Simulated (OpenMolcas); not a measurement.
# Tc²⁺ among point charges: CASSCF and CASPT2 levels and susceptibility

Aim: the splitting of the states of Tc²⁺ in the field of 4 point charges, its lowest levels with spin-orbit coupling and its magnetic susceptibility.

Program: OpenMolcas 26.06. Level of theory: state-averaged CASSCF and CASPT2, spin-orbit coupling by RASSI with atomic mean-field integrals. These are calculated values, not measurements, unless marked.

## (1) What is computed

```
Species                           : Tc²⁺ (technetium, Z = 43, 41 electrons)
Basis                             : ANO-RCC-VDZP [6s5p3d1f], 43 functions
Scalar Hamiltonian                : DKH2, point nucleus
Inactive shells                   : 1s 2s 2p 3s 3p 3d 4s 4p
Active space                      : 5 electrons in 5 orbitals (4d)
Some configurations of this space : 4d⁵
Orbitals                          : optimised for each spin and parity, averaged over all roots
```

The outer shells:

4d5
```
4d [↑ ][↑ ][↑ ][↑ ][↑ ]
```

The ion sits among 4 point charges of -2 e arranged as a tetrahedron (Td), 2.01 Å from the ion.

Each step is its own input file, run in one work folder so that later steps find the files of earlier ones. Labels, J, g values, rates, χT and fits are worked out afterwards by a script from the matrices that RASSI stores.

## (2) GATEWAY and SEWARD: basis and integrals

File a.inp:

```
&GATEWAY
Coord
1

Tc 0.0 0.0 0.0
Basis=ANO-RCC-VDZP
Group=NoSym
NoMove
AngMom=0.0 0.0 0.0
AMFI
XField
4 Angstrom 0
1.160474 1.160474 1.160474 -2.000000
1.160474 -1.160474 -1.160474 -2.000000
-1.160474 1.160474 -1.160474 -2.000000
-1.160474 -1.160474 1.160474 -2.000000
&SEWARD
```

The log of the run:

```text
Basis set label: TC.ANO-RCC...6S5P3D1F.

      Electronic valence basis set:
      ------------------
      Associated Effective Charge  43.000000 au
      Associated Actual Charge     43.000000 au
      Nuclear Model: Point charge

      Shell  nPrim  nBasis  Cartesian Spherical Contaminant
         s      21       6        X
         p      18       5        X
         d      13       3                 X
         f       6       1                 X
                  Relativistic Douglas-Kroll-Hess integrals:
                    - DKH order of Hamiltonian: 2
                    - DKH order of Properties : 0
                  Atomic mean-field integrals
```

## (3) CASSCF: sextets, 1 root

File a.inp:

```
&RASSCF
FileOrb=start.orb
Symmetry=1
Spin=6
nActEl=5 0 0
Inactive=18
Ras2=5
CIRoot=1 1 1
SDav=1
CIMx=300
Iter=120 100
PrWF=0.3
OrbListing=Nothing
MaxOrb=0
>>> COPY $Project.JobIph JOB001
```

start.orb holds the contracted functions of the basis, ordered by shell, or the orbitals of the step before.

The log of the run, shortened:

```text
[...]
      Number of active orbitals                  5
[...]
      Spin quantum number                      2.5
[...]
      Active orbitals                            5
[...]
      Number of CSFs                             1
      Number of root(s) required                 1
[...]
      Convergence after 11 iterations
[...]
      Natural orbitals and occupation numbers for root  1
      sym 1:   1.000000   1.000000   1.000000   1.000000   1.000000
::    RASSCF root number  1 Total energy:  -4286.03616017
```

## (4) CASSCF: quartets, 24 roots

File a.inp:

```
&RASSCF
FileOrb=start.orb
Symmetry=1
Spin=4
nActEl=5 0 0
Inactive=18
Ras2=5
CIRoot=24 24 1
SDav=24
CIMx=300
Iter=120 100
PrWF=0.3
OrbListing=Nothing
MaxOrb=0
>>> COPY $Project.JobIph JOB002
```

The log of the run, shortened:

```text
[...]
      Number of active orbitals                  5
[...]
      Spin quantum number                      1.5
[...]
      Active orbitals                            5
[...]
      Number of CSFs                            24
      Number of root(s) required                24
[...]
      Convergence after  9 iterations
[...]
      Natural orbitals and occupation numbers for root  1
      sym 1:   0.991588   1.759136   1.017077   0.241488   0.990712
      Natural orbitals and occupation numbers for root  2
      sym 1:   1.765536   1.006005   0.234573   0.995376   0.998510
      Natural orbitals and occupation numbers for root  3
      sym 1:   0.242706   0.989917   1.018755   0.990624   1.757998
::    RASSCF root number  1 Total energy:  -4285.93733389
::    RASSCF root number  2 Total energy:  -4285.93733389
::    RASSCF root number  3 Total energy:  -4285.93733389
[...]
::    RASSCF root number 21 Total energy:  -4285.86232065
::    RASSCF root number 22 Total energy:  -4285.86232065
::    RASSCF root number 23 Total energy:  -4285.86232065
::    RASSCF root number 24 Total energy:  -4285.86125524
```

## (5) CASSCF: doublets, 75 roots

File a.inp:

```
&RASSCF
FileOrb=start.orb
Symmetry=1
Spin=2
nActEl=5 0 0
Inactive=18
Ras2=5
CIRoot=75 75 1
SDav=75
CIMx=300
Iter=120 100
PrWF=0.3
OrbListing=Nothing
MaxOrb=0
>>> COPY $Project.JobIph JOB003
```

The log of the run, shortened:

```text
[...]
      Number of active orbitals                  5
[...]
      Spin quantum number                      0.5
[...]
      Active orbitals                            5
[...]
      Number of CSFs                            75
      Number of root(s) required                75
[...]
      Convergence after  9 iterations
[...]
      Natural orbitals and occupation numbers for root  1
      sym 1:   0.352106   1.622090   0.351853   1.762241   0.911711
      Natural orbitals and occupation numbers for root  2
      sym 1:   0.301697   1.742903   0.316730   1.676629   0.962041
      Natural orbitals and occupation numbers for root  3
      sym 1:   0.961679   1.742859   0.301842   0.317148   1.676472
::    RASSCF root number  1 Total energy:  -4285.89593805
::    RASSCF root number  2 Total energy:  -4285.89593805
::    RASSCF root number  3 Total energy:  -4285.89593805
[...]
::    RASSCF root number 27 Total energy:  -4285.85509919
::    RASSCF root number 28 Total energy:  -4285.85509919
::    RASSCF root number 29 Total energy:  -4285.85509919
::    RASSCF root number 30 Total energy:  -4285.85219272
```

## (6) State interaction with spin-orbit coupling

File a.inp:

```
&RASSI
NrOfJobIphs=3 1 24 75
1
1 2 3 4 5 6 7 8 9 10 11 12 13 14 15 16 17 18 19 20 21 22 23 24
1 2 3 4 5 6 7 8 9 10 11 12 13 14 15 16 17 18 19 20 21 22 23 24 25 26 27
28 29 30 31 32 33 34 35 36 37 38 39 40 41 42 43 44 45 46 47 48 49 50 51
52 53 54 55 56 57 58 59 60 61 62 63 64 65 66 67 68 69 70 71 72 73 74 75
IphNames
JOB001
JOB002
JOB003
EJob
SpinOrbit
DIPRint=1.0
SOCoupling=1000.0
Subsets=2
Property=9
'ANGMOM' 1 'ANGMOM' 2 'ANGMOM' 3 'MLTPL  1' 1 'MLTPL  1' 2 'MLTPL  1' 3
'AMFI' 1 'AMFI' 2 'AMFI' 3
SOProperty=3
'ANGMOM' 1 'ANGMOM' 2 'ANGMOM' 3
```

The log of the run, shortened:

```text
SPIN-FREE ENERGIES:
  (Shifted by EMIN (a.u.) =      -4286.0361601665)
 SF State       Relative EMIN(au)   Rel lowest level(eV)    D:o, cm**(-1)      L_eff
     1             0.0000000000        0.0000000000              0.0000         0.0
     2             0.0988262731        2.6891998875          21689.8598         3.4
     3             0.0988262731        2.6891998875          21689.8598         3.4
     4             0.0988262731        2.6891998875          21689.8598         3.4
     5             0.0999834584        2.7206885055          21943.8327         3.7
     6             0.0999834584        2.7206885055          21943.8327         3.7
     7             0.0999834584        2.7206885055          21943.8327         3.7
     8             0.1026487607        2.7932150744          22528.7989         3.9
     9             0.1058039235        2.8790714276          23221.2771         3.8
    10             0.1058039235        2.8790714276          23221.2771         3.8
[...]
Eigenvalues of complex Hamiltonian:
   -----------------------------------
  (Shifted by EMIN (a.u.) =      -4286.0361601665)
 SO State       Relative EMIN(au)   Rel lowest level(eV)    D:o, cm**(-1)     J-value
     1            -0.0005452965        0.0000000000              0.0000         2.0
     2            -0.0005452965        0.0000000000              0.0000         2.0
     3            -0.0005449513        0.0000093943              0.0758         2.1
     4            -0.0005449513        0.0000093943              0.0758         2.0
     5            -0.0005449513        0.0000093943              0.0758         2.3
     6            -0.0005449513        0.0000093943              0.0758         1.5
     7             0.0977677416        2.6752340521          21577.2178         2.3
     8             0.0977677416        2.6752340521          21577.2178         2.1
     9             0.0977677416        2.6752340521          21577.2178         3.2
    10             0.0977677416        2.6752340521          21577.2178         3.3
    11             0.0980029556        2.6816345513          21628.8413         3.2
[...]
```

Time for these steps: 23 s (1 thread, shared host).

States without spin-orbit coupling:

```csv
state,degeneracy,E (cm-1),free-ion L (%)
6A1,1,0,S (100)
4T1,3,21690,G (80)
4T2,3,21944,G (98)
4A1,1,22529,G (100)
4E,2,23221,G (100)
4T2,3,26737,D (96)
4T1,3,27995,P (80)
4E,2,28558,D (100)
2T2,3,30775,I (69)
2A2,1,30897,I (80)
2T1,3,31687,I (88)
2T2,3,32155,I (94)
2E,2,32238,I (88)
2A1,1,32498,I (100)
2T2,3,35037,D (51)
2E,2,36735,D (62)
4T1,3,37118,F (99)
2A2,1,37694,F (80)
2T1,3,37959,F (72)
4T2,3,38153,F (95)
4A2,1,38387,F (100)
2T2,3,38423,G (44)
2A1,1,39597,G (95)
2T1,3,39738,H (78)
```

With spin-orbit coupling:

```json
{"E (cm-1)": "0.0", "Degeneracy": "2", "Label": "Γ7", "2S+1": "6", "g": "3.33 3.33 3.33"}
{"E (cm-1)": "0.1", "Degeneracy": "4", "Label": "Γ8", "2S+1": "6", "g": ""}
{"E (cm-1)": "21577", "Degeneracy": "4", "Label": "Γ8", "2S+1": "4", "g": ""}
{"E (cm-1)": "21629", "Degeneracy": "2", "Label": "Γ7", "2S+1": "4", "g": "2.42 2.42 2.42"}
{"E (cm-1)": "21651", "Degeneracy": "2", "Label": "Γ6", "2S+1": "4", "g": "2.77 2.77 2.77"}
{"E (cm-1)": "21681", "Degeneracy": "4", "Label": "Γ8", "2S+1": "4", "g": ""}
{"E (cm-1)": "21860", "Degeneracy": "2", "Label": "Γ6", "2S+1": "4", "g": "3.17 3.17 3.17"}
{"E (cm-1)": "21869", "Degeneracy": "4", "Label": "", "2S+1": "4", "g": ""}
{"E (cm-1)": "21996", "Degeneracy": "2", "Label": "Γ7", "2S+1": "4", "g": "1.68 1.68 1.68"}
{"E (cm-1)": "22013", "Degeneracy": "4", "Label": "Γ8", "2S+1": "4", "g": ""}
{"E (cm-1)": "22529", "Degeneracy": "4", "Label": "Γ8", "2S+1": "4", "g": ""}
{"E (cm-1)": "23203", "Degeneracy": "2", "Label": "Γ7", "2S+1": "4", "g": "1.87 1.87 1.87"}
{"E (cm-1)": "23218", "Degeneracy": "4", "Label": "Γ8", "2S+1": "4", "g": ""}
{"E (cm-1)": "23222", "Degeneracy": "2", "Label": "Γ6", "2S+1": "4", "g": "2.14 2.14 2.14"}
{"E (cm-1)": "26214", "Degeneracy": "4", "Label": "Γ8", "2S+1": "4", "g": ""}
{"E (cm-1)": "26233", "Degeneracy": "2", "Label": "Γ7", "2S+1": "4", "g": "2.98 2.98 2.98"}
{"E (cm-1)": "26448", "Degeneracy": "4", "Label": "Γ8", "2S+1": "4", "g": ""}
{"E (cm-1)": "26837", "Degeneracy": "2", "Label": "Γ6", "2S+1": "4", "g": "0.45 0.45 0.45"}
{"E (cm-1)": "27287", "Degeneracy": "2", "Label": "Γ7", "2S+1": "4", "g": "1.12 1.12 1.12"}
{"E (cm-1)": "27753", "Degeneracy": "4", "Label": "Γ8", "2S+1": "4", "g": ""}
{"E (cm-1)": "28015", "Degeneracy": "2", "Label": "Γ6", "2S+1": "4", "g": "0.94 0.94 0.94"}
{"E (cm-1)": "28575", "Degeneracy": "4", "Label": "Γ8", "2S+1": "4", "g": ""}
{"E (cm-1)": "28711", "Degeneracy": "2", "Label": "Γ6", "2S+1": "4", "g": "1.08 1.08 1.08"}
{"E (cm-1)": "29071", "Degeneracy": "4", "Label": "Γ8", "2S+1": "4", "g": ""}
```

The table of states holds 24 of 43 computed; the rest, higher up, is left out. Principal g values are given for doublets only; a zero marks a field direction without first-order Zeeman splitting.

Powder χT (cm³ K/mol): 4.38 at 2 K, 4.38 at 5 K, 4.38 at 10 K, 4.38 at 20 K, 4.38 at 50 K, 4.38 at 100 K, 4.38 at 150 K, 4.38 at 200 K, 4.38 at 250 K, 4.38 at 300 K.

A ligand-field fit to the states below 45000 cm-1 gives 10Dq = -3049 cm-1, B = 691 cm-1 and C = 3112 cm-1 (C/B = 4.50), with a deviation of 318 cm-1.

(Part 1 of 2 ends here.)

Timing: of two timed runs behind this, the shorter took 9.1 s of wall time and the longer 23 s, on one thread (processor not recorded).
